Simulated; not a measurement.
Here is a calculation.

Contents of input.yaml:

```yaml
crystal:
  lattice:
    - [4.278466, 0.0, 0.0]
    - [0.0, 4.278466, 0.0]
    - [0.0, 0.0, 4.278466]
  atoms:
    - { symbol: Ge, position: [0.5, 0.5, 0.0] }
    - { symbol: Ge, position: [0.5, 0.0, 0.5] }
    - { symbol: Ge, position: [0.0, 0.5, 0.5] }
    - { symbol: Ga, position: [0.0, 0.0, 0.0] }
hamiltonian:
  xc: pbesol
  pseudopotentials: { kind: paw }
kpoints:
  mp_grid: { grid: [6, 6, 6] }
scf:
  occupations: { method: fermi_dirac, width: 0.05 }
output:
  forces: true
  stress: true
  eigenvalues: true
  write_density: true
  write_potential: true
  elf: true
  volumetric_format: npy
relax:
  f_tol: 0.01
  max_steps: 40
  cell: { stress_tol: 0.05, p_target: 20.0 }
```

Potentials or basis: built-in PAW.

The run is started by

```console
$ dft run input.yaml --threads 2 --pin off --max-ram 5632MiB --backend cpu --events-out ev --progress --plain --runs-dir out
```

Problem. Estimate the relaxed volume.

Solution. 15.23 Å³/atom.

Problem. Estimate the space group after relaxing (to 0.05 Å).

Solution. Pm-3m (No. 221).

Problem. What does it give for the band gap on the k mesh?

Solution. None (metal or under the smearing width).

Final structure:
```
Ge Ga
1.0
     3.93471    0.00000    0.00000
     0.00000    3.93471    0.00000
     0.00000    0.00000    3.93471
Ge Ga
3 1
Direct
  0.50000 0.50000 0.00000
  0.50000 0.00000 0.50000
  0.00000 0.50000 0.50000
  0.00000 0.00000 0.00000
```

Caveat: the volume moved by over 15 %; the PAW data sets come from PBE, with cores solved anew for the run's functional, which leaves a small shift of forces and pressure.

Timing: the PBEsol cell relaxation behind this (4 atoms in its input) took 5.8 s of wall time on 2 threads of Intel Xeon 6975P-C (Granite Rapids), with a peak memory of 0.46 GiB. The host was shared, so the time is rough. The program was a development build.
